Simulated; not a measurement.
# ZnO: random displacements, part 2 of 3

The task, for ZnO: compute energies and forces of randomly disturbed cells.

DFT LDA, scalar-relativistic, plane waves, PAW. Earlier steps stand in the parts before.

## 8. At rms move = 0.082 Å

File input.yaml:

```yaml
crystal:
  lattice:
    - [3.2493987239, 0.0, 0.0]
    - [-1.6246993619, 2.8140618419, 0.0]
    - [0.0, 0.0, 5.2038]
  atoms:
    - { symbol: Zn, position: [0.3327877796, 0.6939731287, 0.002159933] }
    - { symbol: Zn, position: [0.6855627962, 0.3383016638, 0.5117455829] }
    - { symbol: O, position: [0.3272291432, 0.6378133009, 0.3713978091] }
    - { symbol: O, position: [0.654420281, 0.3299119066, 0.878896675] }
basis:
  ecutwfc: 420
kpoints:
  mp_grid: { grid: [12, 12, 6] }
hamiltonian:
  xc: lda
scf:
  occupations: { method: gaussian, width: 0.05 }
output:
  forces: true
  stress: true
  eigenvalues: true
  write_density: true
  write_potential: true
  elf: true
  volumetric_format: npy
```

The run is started by

```
$ dft run input.yaml --threads 2 --pin off --max-ram 5120MiB --backend cpu --events-out ev --progress --plain --runs-dir out
```

Output, cut to the lines that bear on the results:

```text
Warning: RAYON_NUM_THREADS=2 ignored (pool sized by the plan → 2); use --threads N
[...]
Pseudopotentials: kind: paw
Pseudopotential: Zn, paw, valence charge 12, recommended cutoff 420 eV (normal), Zn.paw
Pseudopotential: O, paw, valence charge 6, recommended cutoff 420 eV (normal), O.paw
Functional definition: SPW92
[...]
Crystal: 4 atoms, lattice volume = 47.584 Å³
Basis set: ecut = 420 eV, 941 PW (Γ)
[...]
--- Stress (GPa, compression-positive) ---
       -8.536872       0.405002      -0.393825
        0.405002      -7.568137      -2.173049
       -0.393825      -2.173048      -2.449611
  P = ⅓ Tr σ = -6.1849 GPa (-61.849 kbar)
--- Band table (eV; the first three rows and the last of 436) ---
  k-point 0: bands = ["-11.0826", "-10.2211", "0.8047", "0.9469", "0.9738", "1.0919", "1.2680", "1.4091", "2.1052", "2.1528", "2.3274", "2.3717", "2.5895", "5.8015", "5.8915", "6.7102", "6.7552", "6.7587", "7.5308", "11.9152", "14.9142", "19.1830"]
[...]
```

Run time: 56 s. Hardware: 2 threads of Intel Xeon at 2.50GHz (Skylake/Cascade Lake), shared host; peak memory 0.7 GiB.

Density in a lattice plane of the grid's cell (edges 3.25 and 5.20 Å, at 0.330 of the third edge), which holds Zn and O.

Ten even steps from ' ' (0.05 e/Å³) to '@' (32.13 e/Å³):
```
                ......      
                ..::....    
                ..::....    
                  ....      
                            
                            
                            
                  ....      
                ::**##--    
                --@@@@==    
                ..--==..    
                            
                            
                            
                            
                            
                            
                            
                            
                            
```
Columns run along the first of these edges and rows up along the second, over one cell in 14 and 20 even steps from the bottom left corner. Atoms in the plane (fractional): Zn at (0.69, 0.51), O at (0.65, 0.88).

ELF in the same plane.

Values, 12 rows by 8 columns:
```
0.22 0.11 0.14 0.53 0.80 0.53 0.70 0.77
0.28 0.08 0.14 0.57 0.79 0.56 0.71 0.75
0.16 0.05 0.08 0.34 0.66 0.76 0.71 0.49
0.10 0.04 0.05 0.11 0.15 0.16 0.16 0.15
0.14 0.12 0.12 0.14 0.12 0.01 0.02 0.15
0.16 0.36 0.33 0.16 0.07 0.00 0.00 0.09
0.27 0.62 0.59 0.25 0.13 0.05 0.06 0.14
0.41 0.64 0.62 0.35 0.14 0.18 0.17 0.14
0.25 0.42 0.40 0.22 0.09 0.07 0.08 0.10
0.09 0.14 0.13 0.07 0.04 0.05 0.05 0.05
0.11 0.14 0.13 0.11 0.25 0.39 0.35 0.16
0.14 0.15 0.14 0.29 0.71 0.80 0.79 0.53
```
Columns run along the first of these edges and rows up along the second, over one cell in 8 and 12 even steps from the bottom left corner. Atoms in the plane (fractional): Zn at (0.69, 0.51), O at (0.65, 0.88).

Both are smooth fields of the valence electrons: close to the nuclei they are not physical.

The highest ELF values outside the cores: 0.84 in the shell around O, 0.6 Å from O.

## 9. Changing settings: dispersion d3bj

Edit input.yaml of step 8 so:

```diff
@@ -16,2 +16,3 @@
   xc: lda
+  dispersion: d3bj
 scf:
@@ -20,7 +21,3 @@
   forces: true
+  eigenvalues: true
   stress: true
-  eigenvalues: true
-  write_density: true
-  write_potential: true
-  elf: true
-  volumetric_format: npy
```

The run is started by

```
$ dft run input.yaml --threads 2 --pin off --max-ram 5120MiB --backend cpu --events-out ev --progress --plain --runs-dir out
```

Output, cut to the lines that bear on the results:

```text
Warning: the engine holds no damping parameters fitted to this dispersion correction and functional, so the run takes those fitted to pbe (hamiltonian.dispersion, under Limitations)
Warning: RAYON_NUM_THREADS=2 ignored (pool sized by the plan → 2); use --threads N
[...]
[... 4 set-up lines as earlier in the session ...]
[...]
Crystal: 4 atoms, lattice volume = 47.584 Å³
[...]
  atom   3  O      0.10390255     0.41012925     0.57979719
  atom   4  O      0.00526865     0.55586026     0.15726077
[...]
--- Stress (GPa, compression-positive) ---
      -11.635056       0.406279      -0.393678
        0.406279     -10.664544      -2.168246
       -0.393678      -2.168246      -5.502183
  P = ⅓ Tr σ = -9.2673 GPa (-92.673 kbar)
--- Band table (eV; the first three rows and the last of 436) ---
  k-point 0: bands = ["-11.0826", "-10.2211", "0.8047", "0.9469", "0.9738", "1.0919", "1.2680", "1.4091", "2.1052", "2.1528", "2.3274", "2.3717", "2.5895", "5.8015", "5.8915", "6.7102", "6.7552", "6.7587", "7.5308", "11.9152", "14.9142", "19.1830"]
[...]
```

Run time: 47 s. Hardware: 2 threads of Intel Xeon at 2.50GHz (Skylake/Cascade Lake), shared host; peak memory 0.71 GiB.

| run | ending | energy change | pressure (GPa) | gap (eV) | force (eV/Å) | cycles | time |
| --- | --- | --- | --- | --- | --- | --- | --- |
| step 8 | converged | 0 | -6.2 | 0.77 | 0.85 | 8 | 56 s |
| variant | converged | -224.4 meV/atom (offset of the dispersion model) | -9.3 | 0.77 | 0.85 | 8 | 47 s |

Changing the dispersion term moves the energy by -224.4 meV/atom, and the pressure goes from -6.2 to -9.3 GPa. The dispersion term adds attraction between atoms and pulls the pressure down.

## 10. Point rms move = 0.073 Å

File input.yaml:

```yaml
crystal:
  lattice:
    - [3.2493987239, 0.0, 0.0]
    - [-1.6246993619, 2.8140618419, 0.0]
    - [0.0, 0.0, 5.2038]
  atoms:
    - { symbol: Zn, position: [0.3472872674, 0.6639466137, -0.0094993999] }
    - { symbol: Zn, position: [0.6644813472, 0.3535025593, 0.5148442865] }
    - { symbol: O, position: [0.3322973853, 0.6646328505, 0.3873802925] }
    - { symbol: O, position: [0.6559340001, 0.3179179765, 0.8714748209] }
basis:
  ecutwfc: 420
kpoints:
  mp_grid: { grid: [12, 12, 6] }
hamiltonian:
  xc: lda
scf:
  occupations: { method: gaussian, width: 0.05 }
output:
  forces: true
  stress: true
  eigenvalues: true
```

The run is started by

```
$ dft run input.yaml --threads 2 --pin off --max-ram 5120MiB --backend cpu --events-out ev --progress --plain --runs-dir out
```

Output, cut to the lines that bear on the results:

```text
[...]
SCF converged after 8 iterations
Free energy (F): -7603.741201 eV
[...]
E sigma→0 (E₀):  -7603.741201 eV
Fermi energy:    7.179169 eV
[...]
--- Forces (eV/Å), atoms counted from 1 ---
  atom   1  Zn    -0.36580082    -0.16985099     0.85102812
  atom   2  Zn     0.30645316    -0.30653652    -1.51886791
  atom   3  O     -0.27834479     0.29524963    -0.58542094
[...]
--- Stress (GPa, compression-positive) ---
       -6.917788      -1.859788       0.225005
       -1.859788      -7.363039      -1.308650
        0.225006      -1.308650      -2.280506
  P = ⅓ Tr σ = -5.5204 GPa (-55.204 kbar)
--- Band table (eV; the first three rows and the last of 436) ---
  k-point 0: bands = ["-11.2490", "-10.0983", "0.6367", "0.7239", "0.8819", "1.3136", "1.3630", "1.4535", "2.0193", "2.0405", "2.4225", "2.4451", "2.5858", "5.7692", "5.9233", "6.7556", "6.8243", "6.8485", "7.5099", "11.8956", "14.8483", "19.1887"]
[...]
```

It took 44 s on 2 threads of Intel Xeon at 2.50GHz (Skylake/Cascade Lake), shared host; peak memory 0.71 GiB.

## 11. Changed: ecutwfc 40.4 Ry, dispersion d3bj, scf.algorithm direct_min

Edit input.yaml of step 10 so:

```diff
@@ -11,3 +11,3 @@
 basis:
-  ecutwfc: 420
+  ecutwfc: "40.4 Ry"
 kpoints:
@@ -16,7 +16,9 @@
   xc: lda
+  dispersion: d3bj
 scf:
   occupations: { method: gaussian, width: 0.05 }
+  algorithm: direct_min
 output:
   forces: true
+  eigenvalues: true
   stress: true
-  eigenvalues: true
```

The run is started by

```
$ dft run input.yaml --threads 2 --pin off --max-ram 5120MiB --backend cpu --events-out ev --progress --plain --runs-dir out
```

Output, cut to the lines that bear on the results:

```text
Warning: the engine holds no damping parameters fitted to this dispersion correction and functional, so the run takes those fitted to pbe (hamiltonian.dispersion, under Limitations)
Warning: RAYON_NUM_THREADS=2 ignored (pool sized by the plan → 2); use --threads N
[...]
[... 4 set-up lines as earlier in the session ...]
[...]
Crystal: 4 atoms, lattice volume = 47.584 Å³
[...]
  atom   3  O     -0.28057219     0.29809549    -0.58972585
  atom   4  O      0.34065794     0.18299129     1.25468285
[...]
--- Stress (GPa, compression-positive) ---
      -10.055296      -1.877451       0.225314
       -1.877451     -10.508664      -1.316214
        0.225314      -1.316214      -5.364383
  P = ⅓ Tr σ = -8.6428 GPa (-86.428 kbar)
--- Band table (eV; the first three rows and the last of 436) ---
  k-point 0: bands = ["-11.2481", "-10.0973", "0.6355", "0.7223", "0.8805", "1.3121", "1.3615", "1.4521", "2.0176", "2.0388", "2.4207", "2.4433", "2.5843", "5.7687", "5.9228", "6.7547", "6.8231", "6.8471", "7.5108", "11.8960", "14.8487", "19.1877"]
[...]
```

Run time: 2.9 min. Hardware: 2 threads of Intel Xeon at 2.50GHz (Skylake/Cascade Lake), shared host; peak memory 1.6 GiB.

| run | ending | energy change | pressure (GPa) | gap (eV) | force (eV/Å) | cycles | time |
| --- | --- | --- | --- | --- | --- | --- | --- |
| step 10 | converged | 0 | -5.5 | 0.66 | 1.58 | 8 | 44 s |
| variant | converged | -230.2 meV/atom (dispersion and other settings together) | -8.6 | 0.66 | 1.58 | 7 | 2.9 min |

Changing the cutoff, dispersion term and solver moves the energy by -230.2 meV/atom, and the pressure goes from -5.5 to -8.6 GPa. Cost: 7 SCF cycles against 8, 2.9 min against 44 s.

## 12. At rms move = 0.195 Å

File input.yaml:

```yaml
crystal:
  lattice:
    - [3.3067406285, -0.0206386899, -0.1077186271]
    - [-1.671243944, 2.7605300896, -0.1129805975]
    - [-0.1725076665, -0.3085225478, 5.1452125579]
  atoms:
    - { symbol: Zn, position: [0.3907874983, 0.6541118483, 0.0058866293] }
    - { symbol: Zn, position: [0.7235741238, 0.3660548864, 0.4911752218] }
    - { symbol: O, position: [0.2565644051, 0.6408003915, 0.3987920026] }
    - { symbol: O, position: [0.6290739728, 0.3390328738, 0.8683461464] }
basis:
  ecutwfc: 420
kpoints:
  mp_grid: { grid: [12, 12, 6] }
hamiltonian:
  xc: lda
scf:
  occupations: { method: gaussian, width: 0.05 }
output:
  forces: true
  stress: true
  eigenvalues: true
  write_density: true
  write_potential: true
  elf: true
  volumetric_format: npy
```

The run is started by

```
$ dft run input.yaml --threads 2 --pin off --max-ram 5120MiB --backend cpu --events-out ev --progress --plain --runs-dir out
```

Output:

```text
Warning: RAYON_NUM_THREADS=2 ignored (pool sized by the plan → 2); use --threads N
[... 7 set-up lines as earlier in the session ...]
Crystal: 4 atoms, lattice volume = 46.567 Å³
Basis set: ecut = 420 eV, 925 PW (Γ)
Bands: 22, of which v1, the nominal top of the filled ones, is band 18 counted from 1 (17 counted from 0)
[... 2 set-up lines as earlier in the session ...]
k-points: 436 of 864 (time reversal used)
[... 7 set-up lines as earlier in the session ...]
Initial density: superposition of atomic densities (neutral atoms: chi_scale 0, normalization atom), corrected by the library's trained network
[... 2 set-up lines as earlier in the session ...]
SCF iter   1: F=—  HF=-7602.534298 eV  |F-HF|=—  |Δ(HF+E_count)|=         —  Δρ=1.86e-2  dr2=1.40e-1  ethr=1.77e-3  ⟨swp⟩=6.2  Hψ=44036  notcnv=0
preconditioner: auto → Resta (q_TF=auto, 2.614 Å⁻¹)  ε∞=7.8  [insulator: Δε(μ)=0.684 eV  Ē_g=12.515 eV  σ=0.050 eV  W_gap=1.00  n_scr=18 (ndim 8)  ℏωp=32.6 eV  f_vac=0.023  D(μ)=0.00/eV (n_scr^D=0)  ε∞_Penn≈7.8]
SCF iter   2: F=—  HF=-7602.498597 eV  |F-HF|=—  |Δ(HF+E_count)|=   3.57e-2  Δρ=3.81e-3  dr2=2.84e-3  ethr=3.88e-4  ⟨swp⟩=3.0  Hψ=22672  notcnv=0
SCF iter   3: F=—  HF=-7602.497792 eV  |F-HF|=—  |Δ(HF+E_count)|=   8.04e-4  Δρ=2.16e-3  dr2=1.30e-3  ethr=7.88e-6  ⟨swp⟩=2.0  Hψ=17345  notcnv=0
SCF iter   4: F=—  HF=-7602.497503 eV  |F-HF|=—  |Δ(HF+E_count)|=   2.89e-4  Δρ=9.19e-4  dr2=2.32e-4  ethr=3.62e-6  ⟨swp⟩=2.0  Hψ=16189  notcnv=0
SCF iter   5: F=—  HF=-7602.497377 eV  |F-HF|=—  |Δ(HF+E_count)|=   1.26e-4  Δρ=2.20e-4  dr2=1.72e-5  ethr=6.43e-7  ⟨swp⟩=2.0  Hψ=16568  notcnv=0
SCF iter   6: F=—  HF=-7602.497383 eV  |F-HF|=—  |Δ(HF+E_count)|=   6.23e-6  Δρ=5.72e-5  dr2=1.24e-6  ethr=4.77e-8  ⟨swp⟩=2.8  Hψ=18354  notcnv=0
SCF iter   7: F=—  HF=-7602.497383 eV  |F-HF|=—  |Δ(HF+E_count)|=   4.53e-8  Δρ=3.63e-5  dr2=4.49e-7  ethr=3.44e-9  ⟨swp⟩=2.0  Hψ=17439  notcnv=0
SCF iter   8: F=-7602.497383 eV  HF=-7602.497383 eV  |F-HF|=2.34e-8  |Δ(HF+E_count)|=   4.64e-8  Δρ=1.37e-5  dr2=7.09e-8  ethr=2.78e-10  ⟨swp⟩=6.0  Hψ=65222  notcnv=0
SCF 1 converged in 8 iterations: F = -7602.497383 eV  dr2 = 7.09e-8
SCF converged after 8 iterations
Free energy (F): -7602.497383 eV
Harris-Foulkes:  -7602.497383 eV  (|F-HF|=2.34e-8)
Internal energy: -7602.497383 eV  (E = F + TS)
E sigma→0 (E₀):  -7602.497383 eV
Fermi energy:    7.608854 eV
--- Per-component energies (eV) ---
  E_band       = 51.553514
  E_kinetic    = 612.005301
  E_local      = -3994.366695  (includes V_loc(G=0)·N_el)
  E_nonlocal   = 1342.247247
  E_hartree    = 1630.581625
  E_xc         = -414.807232
  E_vxc        = -291.925370  (∫ρ·V_xc dr)
  E_paw        = -3811.861714  (= ΣΔE_a)
  E_vpaw       = -877.582265  (= ΣTr[D̂ρ^β])
  E_aug_tail   = 0.004253  (compensation charges beyond the density's cutoff)
  E_ewald      = -2969.608293
  E_core_change = 3.308126  (= ΣΔE_core)
  E_smearing   = -0.000000  (= −TS)
  E_closure    = -0.000000  (closes the sum)
  Σ components = -7602.497383   (vs F -7602.497383, Δ=0.00e0)
--- Forces (eV/Å), atoms counted from 1 ---
  atom   1  Zn    -3.13624502     1.52424183     0.95179175
  atom   2  Zn    -5.20312960    -2.97147820     2.41437845
  atom   3  O      5.50592615     3.05102784    -3.03420291
  atom   4  O      2.83347776    -1.60380361    -0.33195159
  max |Σ_I F_I| component: 2.93e-5 eV/Å
--- Stress (GPa, compression-positive) ---
       19.024359       6.485374     -12.769885
        6.485374       2.009834       2.830237
      -12.769885       2.830235      -2.039790
  P = ⅓ Tr σ = 6.3315 GPa (63.315 kbar)
--- Band table (eV; the first three rows and the last of 436) ---
  k-point 0: bands = ["-11.0949", "-10.1085", "0.2516", "0.6897", "0.9961", "1.1884", "1.2946", "1.5027", "2.0705", "2.1624", "2.2827", "2.3769", "3.0928", "6.2167", "6.3754", "6.8938", "6.9604", "7.1859", "8.0318", "12.1319", "15.0094", "19.3084"]
  k-point 1: bands = ["-11.0508", "-10.1609", "0.2454", "0.6656", "0.9519", "1.1856", "1.2873", "1.4873", "2.0776", "2.1608", "2.2852", "2.3735", "3.3395", "6.2257", "6.2877", "6.5276", "6.9304", "7.1123", "8.6464", "11.9488", "15.2038", "19.0675"]
  k-point 2: bands = ["-10.9424", "-10.2860", "0.2356", "0.6238", "0.8656", "1.1959", "1.2566", "1.4691", "2.0997", "2.1628", "2.2866", "2.3615", "3.9414", "5.5455", "6.2887", "6.4408", "6.9300", "7.0684", "9.6047", "11.4252", "15.7971", "18.5787"]
  k-point 435: bands = ["-10.4190", "-9.9021", "0.2886", "0.6438", "0.9313", "1.1602", "1.9033", "1.9294", "2.2129", "2.2886", "2.3390", "2.4145", "3.0988", "3.4704", "4.9266", "5.4183", "5.9232", "6.4955", "12.0266", "12.9550", "15.1602", "15.2471"]
```

Run time: 60 s. Hardware: 2 threads of Intel Xeon at 2.50GHz (Skylake/Cascade Lake), shared host; peak memory 0.69 GiB.

Density in a lattice plane of the grid's cell (edges 3.31 and 5.16 Å, at 0.339 of the third edge), which holds Zn and O.

Values in e/Å³, 12 rows by 8 columns:
```
 0.23  0.30  0.43  0.74  2.96  5.83  3.48  0.70
 0.17  0.15  0.23  0.72  3.55  6.50  3.54  0.65
 0.10  0.07  0.11  0.34  1.16  1.98  1.06  0.31
 0.12  0.06  0.07  0.14  0.33  0.57  0.56  0.30
 0.26  0.12  0.10  0.14  0.50  2.49  4.35  1.17
 0.51  0.33  0.23  0.24  1.26 17.89 31.93  3.52
 0.64  0.62  0.39  0.27  0.85  5.96  8.10  1.40
 0.50  0.56  0.33  0.19  0.27  0.61  0.65  0.43
 0.23  0.25  0.18  0.11  0.10  0.13  0.14  0.16
 0.11  0.14  0.14  0.11  0.09  0.08  0.08  0.08
 0.13  0.22  0.30  0.23  0.20  0.22  0.18  0.12
 0.20  0.38  0.53  0.48  0.75  1.21  0.85  0.33
```
Columns run along the first of these edges and rows up along the second, over one cell in 8 and 12 even steps from the bottom left corner. Atoms in the plane (fractional): Zn at (0.72, 0.49), O at (0.63, 0.87).

ELF in the same plane.

Ten even steps from ' ' (0.00) to '@' (0.81):
```
....::::::::==##@@@@%%@@@@@@##--
........::--**%%@@##++**@@@@%%==
........::==##@@%%**==**@@@@%%++
........::==##@@@@@@%%@@@@@@##==
..      ..--**%%@@@@@@@@%%**==::
..        ..--++******++--::::..
....        ....::::............
........    ..........    ..::::
::::::::::........          ..::
::--++++==::......            ..
--**####++--......            ::
++##%%%%**==::......      ....--
**%%%%%%**==::....::::::::::::--
**######++--::......::::::::::==
==++++==--::................::--
::::::::......              ....
....................            
........::::....::::::::::......
....::::::::::::==++******==::..
....::::::::::==##@@@@@@@@%%++::
```
Columns run along the first of these edges and rows up along the second, over one cell in 16 and 20 even steps from the bottom left corner. Atoms in the plane (fractional): Zn at (0.72, 0.49), O at (0.63, 0.87).

Both are smooth fields of the valence electrons: close to the nuclei they are not physical.

Maxima of ELF outside the ion cores: 0.84 in the shell around O, 0.6 Å from O.

## 13. Changing settings: preconditioner resta, n_extra_bands 2

Edit input.yaml of step 12 so:

```diff
@@ -18,9 +18,7 @@
   occupations: { method: gaussian, width: 0.05 }
+  mixing: { preconditioner: resta }
+  n_extra_bands: 2
 output:
   forces: true
+  eigenvalues: true
   stress: true
-  eigenvalues: true
-  write_density: true
-  write_potential: true
-  elf: true
-  volumetric_format: npy
```

The run is started by

```
$ dft run input.yaml --threads 2 --pin off --max-ram 5120MiB --backend cpu --events-out ev --progress --plain --runs-dir out
```

Output, cut to the lines that bear on the results:

```text
Warning: RAYON_NUM_THREADS=2 ignored (pool sized by the plan → 2); use --threads N
scf.n_extra_bands = 2 over 18 filled bands (N_el = 36.0): the run solves 20 bands
[...]
[... 4 set-up lines as earlier in the session ...]
[...]
Crystal: 4 atoms, lattice volume = 46.567 Å³
[...]
  atom   4  O      2.83347622    -1.60380153    -0.33195383
[...]
--- Stress (GPa, compression-positive) ---
       19.024307       6.485330     -12.769882
        6.485331       2.009794       2.830242
      -12.769882       2.830241      -2.039799
  P = ⅓ Tr σ = 6.3314 GPa (63.314 kbar)
--- Band table (eV; the first three rows and the last of 436) ---
  k-point 0: bands = ["-11.0949", "-10.1085", "0.2516", "0.6897", "0.9961", "1.1884", "1.2946", "1.5027", "2.0705", "2.1624", "2.2828", "2.3769", "3.0928", "6.2167", "6.3754", "6.8938", "6.9604", "7.1859", "8.0319", "12.1319"]
[...]
```

Run time: 50 s. Hardware: 2 threads of Intel Xeon at 2.50GHz (Skylake/Cascade Lake), shared host; peak memory 0.66 GiB.

| run | ending | energy change | pressure (GPa) | gap (eV) | force (eV/Å) | cycles | time |
| --- | --- | --- | --- | --- | --- | --- | --- |
| step 12 | converged | 0 | 6.3 | 0.85 | 6.99 | 8 | 60 s |
| variant | converged | 0.0 meV/atom | 6.3 | 0.85 | 6.99 | 8 | 50 s |

Energy and cycle count are those of the reference, so the change (mixing and band count) left the result and the number of cycles as they were.

(Continued in part 3 of 3.)
